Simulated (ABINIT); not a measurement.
# TaNbCN (R3m) in ABINIT: band structure with TB-mBJ

Aim: the band structure of TaNbCN with TB-mBJ.

Everything below comes from runs of ABINIT 10.8.3 (patched build). Logs are shortened: lines on timing, memory, paths and dates and some standing lists are left out, and cuts for length are marked. The log counts tension as positive stress, the text compression.

## (1) Starting point

The structure is trigonal, space group R3m (No. 160). The conventional cell has a = 3.165 Å, b = 3.165 Å, c = 15.575 Å, α = 90.00°, β = 90.00°, γ = 120.00°. Ta (site symmetry 3m) is surrounded by 3 C at 2.17 Å and 3 N at 2.26 Å. Nb (site symmetry 3m) is surrounded by 3 C at 2.19 Å and 3 N at 2.35 Å. N (site symmetry 3m) is surrounded by 3 Ta at 2.26 Å and 3 Nb at 2.35 Å. C (site symmetry 3m) has 3 Ta at 2.17 Å and 3 Nb at 2.19 Å as nearest neighbours.

The cell comes from a database or a generator and needn't be the stable form of this composition.

## (2) Band structure, TB-mBJ

Contents of run.abi:

```
# Datasets: ground state, then fixed potential
ndtset 2

# Pseudopotentials
pp_dirpath "./"
pseudos "Ta.LDA_PW-JTH.xml, Nb.LDA_PW-JTH.xml, N.LDA_PW-JTH.xml, C.LDA_PW-JTH.xml"

# Structure
acell 3*1.0 Angstrom
rprim
     1.5824522667     0.9136292421     5.1917773755
    -1.5824522667     0.9136292421     5.1917773755
     0.0000000000    -1.8272584843     5.1917773755
ntypat 4
znucl 73 41 7 6
natom 4
typat 1 2 3 4
xred
     0.2559020000     0.2559020000     0.2559020000
     0.7424510000     0.7424510000     0.7424510000
     0.5039310000     0.5039310000     0.5039310000
     0.9977170000     0.9977170000     0.9977170000

# Plane-wave basis
ecut 31.0
pawecutdg 53.0

# Exchange and correlation
ixc -208012
usekden 1
pawxcdev 0

# Bands and occupations
occopt 3
tsmear 0.05 eV

# SCF cycle
nstep 100
diemix 0.3
optforces 0
optstress 0

# Output
iomode 3
prtwf 0
prteig 0
prtebands 0
prtden1 1
prtkden1 1

# Dataset 1
kptopt1 1
ngkpt1 7 7 7
nshiftk1 1
shiftk1 0.0 0.0 0.0
nband1 22
tolvrs1 1.0e-7

# Dataset 2: bands along G-L-B1
iscf2 -2
getden2 1
getkden2 1
nband2 28
nbdbuf2 4
tolwfr2 1.0e-11
kptopt2 -2
ndivsm2 6
prteig2 1
prtvol2 -3
kptbounds2
     0.0000000000     0.0000000000     0.0000000000
     0.5000000000     0.0000000000     0.0000000000
     0.5000000000     0.1873117481    -0.1873117481
```

Potentials or basis: JTH PAW LDA v2.0.

The run is started by

```console
$ mpirun --bind-to none -np 4 abinit run.abi > log 2>&1
```

run.abo:

```text
.Version 10.8.3 of ABINIT
 DATASET    1 : space group R3 m (#160); Bravais hR (rhombohedral)
================================================================================
 Values of the parameters that define the memory need for DATASET  1.
     intxc =       0    ionmov =       0      iscf =       7    lmnmax =      18
     lnmax =       6     mgfft =      54  mpssoang =       3    mqgrid =    3001
     natom =       4  nloc_mem =       2    nspden =       1   nspinor =       1
    nsppol =       1      nsym =       6    n1xccc =       1    ntypat =       4
    occopt =       3   xclevel =       2
       mpw =        2527          nfft =      157464          nkpt =          44
Pmy_natom=         1
 PAW method is used; the additional fine FFT grid is defined by:
   mgfftf=        72    nfftf =    373248
================================================================================
================================================================================

 DATASET    2 : space group R3 m (#160); Bravais hR (rhombohedral)
================================================================================
 Values of the parameters that define the memory need for DATASET  2.
     intxc =       0    ionmov =       0      iscf =      -2    lmnmax =      18
     lnmax =       6     mgfft =      54  mpssoang =       3    mqgrid =    3001
     natom =       4  nloc_mem =       2    nspden =       1   nspinor =       1
    nsppol =       1      nsym =       6    n1xccc =       1    ntypat =       4
    occopt =       3   xclevel =       2
       mpw =        2521          nfft =      157464          nkpt =          16
Pmy_natom=         1
 PAW method is used; the additional fine FFT grid is defined by:
   mgfftf=        72    nfftf =    373248
================================================================================
================================================================================

--------------------------------------------------------------------------------
------------- Echo of variables that govern the present computation ------------
--------------------------------------------------------------------------------
 -outvars: echo values of preprocessed input variables --------
            acell      1.8897261259E+00  1.8897261259E+00  1.8897261259E+00 Bohr
              amu      1.80947900E+02  9.29063800E+01  1.40067400E+01
                       1.20110000E+01
           diemix      3.00000000E-01
             ecut      3.10000000E+01 Hartree
           getden1          0
           getden2          1
          getkden1          0
          getkden2          1
             iscf1          7
             iscf2         -2
              ixc     -208012
           jdtset        1    2
           kptopt1          1
           kptopt2         -2
         kptrlatt        7    0    0      0    7    0      0    0    7
          kptrlen1     4.18656195E+01
          kptrlen2     3.00000000E+01
            natom           4
            nband1         22
            nband2         28
           nbdbuf1          0
           nbdbuf2          4
           ndtset           2
           ndivsm1          0
           ndivsm2          6
            ngfft          54      54      54
          ngfftdg          72      72      72
             nkpt1         44
             nkpt2         16
            nstep         100
             nsym           6
           ntypat           4
           occopt           3
        optforces           0
        optstress           0
        pawecutdg      5.30000000E+01 Hartree
         pawxcdev           0
        prtebands           0
           prteig1          0
           prteig2          1
          prtkden           1
           prtvol1          0
           prtvol2         -3
            prtwf           0
            rprim      1.5824522667E+00  9.1362924210E-01  5.1917773755E+00
                      -1.5824522667E+00  9.1362924210E-01  5.1917773755E+00
                       0.0000000000E+00 -1.8272584843E+00  5.1917773755E+00
           shiftk1     0.00000000E+00  0.00000000E+00  0.00000000E+00
           shiftk2     5.00000000E-01  5.00000000E-01  5.00000000E-01
[... 439 lines left out ...]
  4.75E-12  5.11E-12  4.67E-12  9.59E-12  4.33E-12  3.30E-12  8.59E-12  7.92E-12
  4.27E-12  5.00E-12  6.14E-12  2.29E-12  5.52E-12  9.65E-12  6.35E-12  2.77E-12
  6.96E-12  3.46E-12  3.47E-12  5.97E-12  7.40E-12  4.17E-12  6.37E-12  8.18E-12
  5.81E-11  1.63E-10  3.48E-06  7.49E-06
 -2.1451E+00 -1.6754E+00 -9.2663E-01 -9.2400E-01 -9.1990E-01 -8.0432E-01
 -8.0169E-01 -7.9821E-01 -2.0836E-01 -6.9256E-02  1.3164E-01  1.3813E-01
  1.7451E-01  1.8624E-01  1.9446E-01  2.1290E-01  3.7204E-01  3.8320E-01
  4.3788E-01  4.7262E-01  4.9137E-01  4.9675E-01  5.5220E-01  5.9394E-01
  6.1533E-01  6.4157E-01  7.4662E-01  7.6807E-01

Result for kinetic energy density :

--------------------------------------------------------------------------------
 Total kinetic energy density [Ha/Bohr^3]
)     Maximum=    2.2731E+00  at reduced coord.    0.5000    0.5000    0.5139
)     Minimum=    7.3217E-03  at reduced coord.    0.1389    0.1250    0.1250
   Integrated=    2.8214E+01
--------------------------------------------------------------------------------

--- !ResultsGS
iteration_state: {dtset: 2, }
comment   : Summary of ground state results
lattice_vectors:
- [  2.9904014,   1.7265090,   9.8110373, ]
- [ -2.9904014,   1.7265090,   9.8110373, ]
- [  0.0000000,  -3.4530181,   9.8110373, ]
lattice_lengths: [  10.40095,   10.40095,   10.40095, ]
lattice_angles: [ 33.418,  33.418,  33.418, ] # degrees, (23, 13, 12)
lattice_volume:   3.0392367E+02
convergence: {deltae:  0.000E+00, res2:  0.000E+00, residm:  9.995E-12, diffor:  0.000E+00, }
etotal    :  -1.09670648E+02
entropy   :   0.00000000E+00
fermie    :   3.86826681E-01
cartesian_stress_tensor: null
pressure_GPa: null
xred      :
- [  2.5590E-01,   2.5590E-01,   2.5590E-01, Ta]
- [  7.4245E-01,   7.4245E-01,   7.4245E-01, Nb]
- [  5.0393E-01,   5.0393E-01,   5.0393E-01,  N]
- [  9.9772E-01,   9.9772E-01,   9.9772E-01,  C]
cartesian_forces: null
force_length_stats: {min: null, max: null, mean: null, }
...

 Integrated electronic density in atomic spheres:
 ------------------------------------------------
 Atom  Sphere_radius  Integrated_density
    1        2.41973         10.59193844
    2        2.22094         10.17957196
    3        1.20497          2.52764772
    4        1.50737          2.51944066

================================================================================

 ----iterations are completed or convergence reached----

 Mean square residual over all n,k,spin=   58.567E-13; max=  99.952E-13
 reduced coordinates (array xred) for    4 atoms
       0.255902000000      0.255902000000      0.255902000000
       0.742451000000      0.742451000000      0.742451000000
       0.503931000000      0.503931000000      0.503931000000
       0.997717000000      0.997717000000      0.997717000000

 cartesian coordinates (angstrom) at end:
    1     -0.00000000000000    -0.00000000002559     3.98575864183560
    2     -0.00000000000000    -0.00000000007424    11.56392091265205
    3     -0.00000000000000    -0.00000000005039     7.84889269383927
    4      0.00000000000000    -0.00000000009977    15.53977364325520
 length scales=  1.889726125908  1.889726125908  1.889726125908 bohr
              =  1.000000000000  1.000000000000  1.000000000000 angstroms
 Eigenvalues (hartree) for nkpt=  16  k points:
 kpt#   1, nband= 28, wtk=  1.00000, kpt=  0.0000  0.0000  0.0000 (reduced coord)
  -2.14630   -1.67812   -0.92530   -0.91152   -0.91152   -0.80175   -0.78806   -0.78806
  -0.24552   -0.07737    0.07493    0.15868    0.15868    0.29803    0.30355    0.30355
   0.33196    0.33196    0.34216    0.39800    0.39800    0.46930    0.46930    0.50520
   0.54899    0.60611    0.69960    0.69960
 kpt#   2, nband= 28, wtk=  1.00000, kpt=  0.0556  0.0000  0.0000 (reduced coord)
  -2.14627   -1.67804   -0.92515   -0.91214   -0.91165   -0.80168   -0.78875   -0.78821
  -0.24400   -0.07846    0.07804    0.16005    0.16070    0.28201    0.29248    0.29362
   0.33298    0.34198    0.34836    0.40187    0.41441    0.46362    0.46888    0.50555
   0.55810    0.61407    0.69393    0.69764
 kpt#   3, nband= 28, wtk=  1.00000, kpt=  0.1111  0.0000  0.0000 (reduced coord)
  -2.14617   -1.67783   -0.92471   -0.91392   -0.91205   -0.80145   -0.79075   -0.78865
  -0.23977   -0.08102    0.08662    0.16397    0.16614    0.24769    0.27486    0.27715
   0.32988    0.35909    0.36386    0.41236    0.44203    0.45353    0.46863    0.50714
   0.58162    0.63206    0.68297    0.69228
 kpt#   4, nband= 28, wtk=  1.00000, kpt=  0.1667  0.0000  0.0000 (reduced coord)
  -2.14603   -1.67751   -0.92405   -0.91662   -0.91265   -0.80111   -0.79376   -0.78931
[... 49 lines left out ...]
  -2.14508   -1.67540   -0.92770   -0.92244   -0.91988   -0.80604   -0.79977   -0.79841
  -0.20816   -0.06885    0.12787    0.14113    0.17168    0.18604    0.19823    0.20810
   0.38423    0.41339    0.42408    0.44668    0.49734    0.50157    0.52180    0.57427
   0.61757    0.64859    0.77950    0.79450
 kpt#  15, nband= 28, wtk=  1.00000, kpt=  0.5000  0.1561 -0.1561 (reduced coord)
  -2.14506   -1.67535   -0.92596   -0.92474   -0.91985   -0.80417   -0.80208   -0.79825
  -0.20794   -0.06846    0.13042    0.13785    0.17345    0.18524    0.19620    0.21036
   0.39134    0.39978    0.41652    0.45772    0.49483    0.49879    0.53754    0.58245
   0.61967    0.64477    0.76614    0.79405
 kpt#  16, nband= 28, wtk=  1.00000, kpt=  0.5000  0.1873 -0.1873 (reduced coord)
  -2.14506   -1.67537   -0.92663   -0.92400   -0.91990   -0.80432   -0.80169   -0.79821
  -0.20836   -0.06926    0.13164    0.13813    0.17451    0.18624    0.19446    0.21290
   0.37204    0.38320    0.43788    0.47262    0.49137    0.49675    0.55220    0.59394
   0.61533    0.64157    0.74662    0.76807

== END DATASET(S) ==============================================================
================================================================================

 -outvars: echo values of variables after computation  --------
            acell      1.8897261259E+00  1.8897261259E+00  1.8897261259E+00 Bohr
           etotal1    -1.0967064784E+02
            fcart1     9.9999999999E+99  9.9999999999E+99  9.9999999999E+99
                       9.9999999999E+99  9.9999999999E+99  9.9999999999E+99
                       9.9999999999E+99  9.9999999999E+99  9.9999999999E+99
                       9.9999999999E+99  9.9999999999E+99  9.9999999999E+99
            rprim      1.5824522667E+00  9.1362924210E-01  5.1917773755E+00
                      -1.5824522667E+00  9.1362924210E-01  5.1917773755E+00
                       0.0000000000E+00 -1.8272584843E+00  5.1917773755E+00
           strten1     9.9999999999E+99  9.9999999999E+99  9.9999999999E+99
                       9.9999999999E+99  9.9999999999E+99  9.9999999999E+99
           xangst     -1.1211391053E-16 -2.5590208892E-11  3.9857586418E+00
                      -1.1593506752E-16 -7.4244957048E-11  1.1563920913E+01
                      -5.5348824534E-17 -5.0393116248E-11  7.8488926938E+00
                       2.7442703751E-17 -9.9771316064E-11  1.5539773643E+01
             xred      2.5590200000E-01  2.5590200000E-01  2.5590200000E-01
                       7.4245100000E-01  7.4245100000E-01  7.4245100000E-01
                       5.0393100000E-01  5.0393100000E-01  5.0393100000E-01
                       9.9771700000E-01  9.9771700000E-01  9.9771700000E-01
 Calculation completed.
```

Wall time 11 min (4 MPI ranks of Arm Neoverse V1, shared host); peak memory 1.1 GiB.

Results:

```yaml
Band_gap_on_the_k_mesh: none (metal or under the smearing width)
Valence_electrons_inside_the_program's_atomic_spheres: Ta 10.59; Nb 10.18; N 2.53; C 2.52
```

Levels at the corners of the path, in eV from the Fermi level:
```tsv
point	band 14	band 15	band 16	band 17	band 18	band 19	band 20	band 21
Γ	-2.42	-2.27	-2.27	-1.49	-1.49	-1.22	0.30	0.30
L	-5.12	-5.04	-4.75	-2.10	0.35	2.08	2.66	3.08
B1	-5.46	-5.23	-4.73	-0.40	-0.10	1.39	2.33	2.84
```

Caveat: the constant c of TB-mBJ comes from the pseudo density here, which moves gaps by up to 0.3 eV between sets of potentials; the PAW data sets were made with another functional, which shifts forces and pressure a little; spin-orbit coupling is left out, which moves the levels of the heavy elements.
